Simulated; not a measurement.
**SnO2: a line through a two-coordinate scan**

How does the energy of SnO2 (Pbcn, No. 60; 12 atoms in the cell) vary with volume per atom, at stretch along b over the lengths across it = 1.083?

Computed with an electronic-structure code (DFT PBE, scalar-relativistic, plane waves, PAW, unless a step's input says otherwise).

41 further runs of the same task are left out: 41 set aside as unsound or not needed.

### 1 The system as given

The structure is orthorhombic, space group Pbcn (No. 60). Conventional cell: a = 4.790 Å, b = 5.824 Å, c = 5.306 Å, α = 90.00°, β = 90.00°, γ = 90.00°. Sn (site symmetry 2) has 6 O at 2.06 to 2.14 Å as nearest neighbours. O (site symmetry 1) is surrounded by 3 Sn at 2.06 to 2.14 Å.

As a file:

```
Sn O
1.0
     4.79039    0.00000    0.00000
     0.00000    5.82369    0.00000
     0.00000    0.00000    5.30553
Sn O
4 8
Direct
  0.50000 0.66517 0.75000
  0.00000 0.83483 0.25000
  0.50000 0.33483 0.25000
  0.00000 0.16517 0.75000
  0.73012 0.60706 0.07817
  0.23012 0.89294 0.92183
  0.76988 0.89294 0.57817
  0.26988 0.60706 0.42183
  0.73012 0.39294 0.57817
  0.23012 0.10706 0.42183
  0.76988 0.10706 0.07817
  0.26988 0.39294 0.92183
```

It goes back to an entry of the Materials Project, which need not be the stable form.

It is the result of an earlier relaxation at this level (volume 12.33 Å³/atom; gap on the mesh: 1.00 eV).

### 2 What is varied

The energy is mapped over volume and the cell's shape.

First coordinate, volume per atom: 9 values from 10.36 to 14.31 Å³. Second coordinate, stretch along b over the lengths across it, relative to the relaxed cell: 9 values from 0.923 to 1.083.

Nothing else is relaxed (fractional coordinates fixed). Energies count from the relaxed crystal. Points are written as (first, second).

### 3 Point (10.36 Å³, 1.083)

input.yaml reads:

```yaml
crystal:
  lattice:
    - [4.4007090973, 0.0, 0.0]
    - [0.0, 5.7966757586, 0.0]
    - [0.0, 0.0, 4.8739520267]
  atoms:
    - { symbol: Sn, position: [0.5, 0.6651654903, 0.75] }
    - { symbol: Sn, position: [0.0, 0.8348345097, 0.25] }
    - { symbol: Sn, position: [0.5, 0.3348345097, 0.25] }
    - { symbol: Sn, position: [0.0, 0.1651654903, 0.75] }
    - { symbol: O, position: [0.7301204269, 0.6070551965, 0.0781681516] }
    - { symbol: O, position: [0.2301204269, 0.8929448035, 0.9218318484] }
    - { symbol: O, position: [0.7698795731, 0.8929448035, 0.5781681516] }
    - { symbol: O, position: [0.2698795731, 0.6070551965, 0.4218318484] }
    - { symbol: O, position: [0.7301204269, 0.3929448035, 0.5781681516] }
    - { symbol: O, position: [0.2301204269, 0.1070551965, 0.4218318484] }
    - { symbol: O, position: [0.7698795731, 0.1070551965, 0.0781681516] }
    - { symbol: O, position: [0.2698795731, 0.3929448035, 0.9218318484] }
basis:
  ecutwfc: 520.0
kpoints:
  mp_grid: { grid: [6, 6, 6] }
hamiltonian:
  xc: pbe
  pseudopotentials: { kind: paw, paw: { folder: soft_1 } }
scf:
  occupations: { method: gaussian, width: 0.05 }
output:
  forces: true
  stress: true
  eigenvalues: true
```

Started as:

```console
$ dft run input.yaml --threads 4 --pin off --max-ram 8192MiB --backend cpu --events-out ev --progress --plain --runs-dir out
```

The program printed, cut to the lines that bear on the results:

```text
Warning: RAYON_NUM_THREADS=4 ignored (pool sized by the plan → 4); use --threads N
[...]
Pseudopotentials: kind: paw
Pseudopotential: Sn, paw, valence charge 14, recommended cutoff 420 eV (normal), <dir>
Pseudopotential: O, paw, valence charge 6, recommended cutoff 420 eV (normal), <dir>
Functional definition: PBE
[...]
Crystal: 12 atoms, lattice volume = 124.332 Å³
Basis set: ecut = 520 eV, 3347 PW (Γ), exchange–correlation on 72×90×80 points (8 copies of the dense FFT grid, shifted against one another)
Bands: 64, of which v1, the nominal top of the filled ones, is band 52 counted from 1 (51 counted from 0)
Symmetry: 8 space group operations
Space group: Pbcn (ITA 60), of the structure as read, at distance tolerance 5.0e-5 Å
k-points: 64 of 216
[...]
E sigma→0 (E₀):  -28632.609537 eV
Fermi energy:    13.046721 eV
[...]
--- Forces (eV/Å), atoms counted from 1 ---
  atom   1  Sn    -0.00000000     0.50585981     0.00000000
  atom   2  Sn     0.00000000    -0.50585981    -0.00000000
  atom   3  Sn     0.00000000    -0.50585981    -0.00000000
  atom   4  Sn    -0.00000000     0.50585981     0.00000000
  atom   5  O      1.14379183    -0.31751063     0.78568720
  atom   6  O      1.14379183     0.31751063    -0.78568720
  atom   7  O     -1.14379183     0.31751063     0.78568720
  atom   8  O     -1.14379183    -0.31751063    -0.78568720
[...]
--- Stress (GPa, compression-positive) ---
       49.976699       0.000000       0.000000
        0.000000      36.481527       0.000000
        0.000000       0.000000      62.988908
  P = ⅓ Tr σ = 49.8157 GPa (498.157 kbar)
--- Band table (eV; the first three rows and the last of 64) ---
[...]
```

Run time: 7 s. Hardware: 4 threads of Intel Xeon Platinum 8488C (Sapphire Rapids), shared host; peak memory 0.91 GiB.

Energy on the map's scale: 292 meV/atom.

### 4 The run at (10.85 Å³, 1.083)

Edit input.yaml of step 3 so:

```diff
@@ -2,5 +2,5 @@
   lattice:
-    - [4.4007090973, 0.0, 0.0]
-    - [0.0, 5.7966757586, 0.0]
-    - [0.0, 0.0, 4.8739520267]
+    - [4.4694289966, 0.0, 0.0]
+    - [0.0, 5.887194574, 0.0]
+    - [0.0, 0.0, 4.9500619183]
   atoms:
@@ -31 +31,5 @@
   eigenvalues: true
+  write_density: true
+  write_potential: true
+  elf: true
+  volumetric_format: npy
```

Started as:

```console
$ dft run input.yaml --threads 4 --pin off --max-ram 8192MiB --backend cpu --events-out ev --progress --plain --runs-dir out
```

The program printed:

```text
[... 33 lines left out ...]
SCF 1 converged in 8 iterations: F = -28634.128276 eV  dr2 = 1.98e-8
SCF converged after 8 iterations
Free energy (F): -28634.128276 eV
Harris-Foulkes:  -28634.128276 eV  (|F-HF|=2.52e-8)
Internal energy: -28634.128276 eV  (E = F + TS)
E sigma→0 (E₀):  -28634.128276 eV
Fermi energy:    11.984816 eV
--- Per-component energies (eV) ---
  E_band       = -68.599258
  E_kinetic    = 2063.238382
  E_local      = -5844.844453  (includes V_loc(G=0)·N_el)
  E_nonlocal   = 1009.441325
  E_hartree    = 2718.643164
  E_xc         = -1078.952735
  E_vxc        = -1057.878460  (∫ρ·V_xc dr)
  E_paw        = -18806.864881  (= ΣΔE_a)
  E_vpaw       = -1675.843774  (= ΣTr[D̂ρ^β])
  E_aug_tail   = 0.002089  (compensation charges beyond the density's cutoff)
  E_ewald      = -8694.791167
  E_smearing   = -0.000000  (= −TS)
  E_closure    = 0.000000  (closes the sum)
  Σ components = -28634.128276   (vs F -28634.128276, Δ=0.00e0)
--- Forces (eV/Å), atoms counted from 1 ---
  atom   1  Sn    -0.00000000     0.34225338     0.00000000
  atom   2  Sn     0.00000000    -0.34225338    -0.00000000
  atom   3  Sn     0.00000000    -0.34225338    -0.00000000
  atom   4  Sn     0.00000000     0.34225338     0.00000000
  atom   5  O      0.86633374    -0.17573421     0.60841672
  atom   6  O      0.86633374     0.17573421    -0.60841672
  atom   7  O     -0.86633374     0.17573421     0.60841672
  atom   8  O     -0.86633374    -0.17573421    -0.60841672
  atom   9  O      0.86633374     0.17573421     0.60841672
  atom  10  O      0.86633374    -0.17573421    -0.60841672
  atom  11  O     -0.86633374    -0.17573421     0.60841672
  atom  12  O     -0.86633374     0.17573421    -0.60841672
  max |Σ_I F_I| component: 2.22e-16 eV/Å
--- Stress (GPa, compression-positive) ---
       34.213509       0.000000       0.000000
        0.000000      21.389313       0.000000
        0.000000       0.000000      43.676418
  P = ⅓ Tr σ = 33.0931 GPa (330.931 kbar)
--- Band table (eV; the first three rows and the last of 64) ---
  k-point 0: bands = ["-10.1443", "-9.8080", "-9.6771", "-9.6360", "-9.3645", "-9.0854", "-8.9600", "-8.8074", "-8.7287", "-8.7099", "-8.7019", "-8.6945", "-8.6411", "-8.6194", "-8.5496", "-8.5389", "-8.5362", "-8.5312", "-8.5244", "-8.4938", "-8.2949", "-6.4236", "-6.1351", "-6.0201", "-5.8416", "-4.5022", "-4.4734", "-3.7821", "2.8460", "3.7651", "3.9611", "5.5567", "5.8729", "5.9513", "6.4940", "7.6732", "7.6979", "7.7370", "7.8105", "8.4665", "8.5868", "8.6404", "9.0916", "9.3022", "9.3600", "9.8301", "9.9514", "10.0417", "10.2493", "10.3032", "10.7103", "10.7657", "13.1979", "17.9193", "17.9574", "18.1153", "18.8695", "18.8819", "20.4593", "21.3545", "22.0247", "22.0796", "22.3424", "22.6929"]
  k-point 1: bands = ["-10.0837", "-9.9049", "-9.8904", "-9.3597", "-9.2169", "-9.1024", "-8.9502", "-8.8285", "-8.7380", "-8.7319", "-8.7095", "-8.7050", "-8.6824", "-8.6192", "-8.5788", "-8.5512", "-8.5303", "-8.5118", "-8.5030", "-8.5022", "-8.2472", "-6.6230", "-6.1182", "-5.9872", "-5.9118", "-4.4044", "-4.4040", "-3.8852", "2.9038", "3.8093", "4.0100", "5.7084", "5.9605", "6.1890", "6.3956", "6.9505", "7.3520", "7.5537", "8.1606", "8.3135", "8.5040", "9.1172", "9.2881", "9.3875", "9.4270", "9.7679", "9.7990", "10.0840", "10.1514", "10.3185", "10.5785", "10.7689", "13.8244", "17.8084", "18.0930", "18.3574", "18.6968", "18.8788", "20.0349", "21.3612", "21.5930", "21.9425", "22.4246", "22.4721"]
  k-point 2: bands = ["-10.0337", "-10.0288", "-9.9072", "-9.3117", "-9.0549", "-8.9664", "-8.9228", "-8.8609", "-8.7778", "-8.7409", "-8.7298", "-8.7111", "-8.6509", "-8.6344", "-8.6143", "-8.5746", "-8.5242", "-8.5237", "-8.5157", "-8.4925", "-8.0369", "-7.0971", "-6.3050", "-6.2490", "-5.3820", "-4.2745", "-4.2532", "-4.2217", "3.0631", "3.5379", "4.7256", "5.8583", "6.1731", "6.1834", "6.5549", "6.6878", "6.7411", "7.1281", "7.3957", "8.5676", "8.6942", "8.9135", "9.2076", "9.3840", "9.7911", "9.8285", "9.9919", "10.0794", "10.3435", "10.4248", "10.4303", "10.7676", "15.0460", "17.2655", "18.0357", "18.3199", "19.1484", "19.2709", "19.5372", "20.3107", "21.0994", "21.6809", "22.9351", "23.0609"]
  k-point 63: bands = ["-9.8519", "-9.8519", "-9.8519", "-9.8519", "-9.1189", "-9.1189", "-9.1189", "-9.1189", "-8.7240", "-8.7240", "-8.7240", "-8.7240", "-8.5704", "-8.5704", "-8.5704", "-8.5704", "-8.5180", "-8.5180", "-8.5180", "-8.5180", "-6.3972", "-6.3972", "-6.3972", "-6.3972", "-5.0933", "-5.0933", "-5.0933", "-5.0933", "4.3516", "4.3516", "4.3516", "4.3516", "6.5142", "6.5142", "6.5142", "6.5142", "7.4583", "7.4583", "7.4583", "7.4583", "9.0907", "9.0907", "9.0907", "9.0907", "9.8165", "9.8165", "9.8165", "9.8165", "10.4473", "10.4473", "10.4473", "10.4473", "17.2268", "17.2268", "17.2268", "17.2268", "19.9885", "19.9885", "19.9885", "19.9885", "22.6060", "22.6060", "22.6060", "22.6060"]
```

Run time: 11 s. Hardware: 4 threads of Intel Xeon Platinum 8488C (Sapphire Rapids), shared host; peak memory 0.92 GiB.

Density in a lattice plane of the grid's cell (edges 4.47 and 4.95 Å, at 0.107 of the third edge), which holds O.

Ten even steps from ' ' (0.03 e/Å³) to '@' (8.50 e/Å³):
```
                              ....::....    
....                                    ....
==--::..                              ..::--
%%##==::                              ::==##
@@%%++::                              ::++%%
%%##==::                              ::==##
==--::..                              ..::--
....                                      ..
      ....::....                            
    ..::==++==::..                          
    ..==##%%##==::                          
    ..==##@@%%++::                          
    ..::==++==--..                          
      ....::....                            
                                            
                              ....::....    
                            ..--==++==::..  
                            ::==##@@##==..  
                            ::==##%%##==..  
                            ..::==++==::..  
```
Columns run along the first of these edges and rows up along the second, over one cell in 22 and 20 even steps from the bottom left corner. Atoms in the plane (fractional): O at (0.23, 0.42), O at (0.77, 0.08).

ELF in the same plane.

Ten even steps from ' ' (0.01) to '@' (0.83):
```
::..............        --**%%@@@@@@@@##++--
..::::..........        ..--++####**++--::::
  ....::::......          ..::----::::::....
      ..::....                  ....::..    
      ..::....                  ....::..    
      ..::......                ....::..    
  ....::::::----::..          ......::::....
::::::--++######++--..        ........::::::
::--++##@@@@@@@@%%**--        ..............
::++%%@@%%%%@@@@@@%%++..        ............
==##@@%%**==**@@@@@@**::                  ..
==%%@@@@**==++%%@@%%**::                  ..
--##@@@@@@%%%%@@@@##==::                  ..
..==##@@@@@@@@%%##++::..  ....::------::..  
  ..==**######**==::......::==**######**==..
..  ..::------::....  ..::++##@@@@@@@@@@%%==
--..                  ::==##@@@@%%%%@@@@@@##
==..                  ::**%%@@%%**==**@@@@%%
==..                  ::**@@@@@@**++**%%@@%%
::............        ..++%%@@@@@@%%@@@@%%**
```
Columns run along the first of these edges and rows up along the second, over one cell in 22 and 20 even steps from the bottom left corner. Atoms in the plane (fractional): O at (0.23, 0.42), O at (0.77, 0.08).

Both are smooth fields of the valence electrons: close to the nuclei they are not physical.

The highest ELF values outside the cores: 0.86 beside O, off the lines to its neighbours, 0.6 Å from O; 0.84 in the shell around O, 0.6 Å from O.

Energy on the map's scale: 165 meV/atom.

(Part 1 of 3 ends here.)
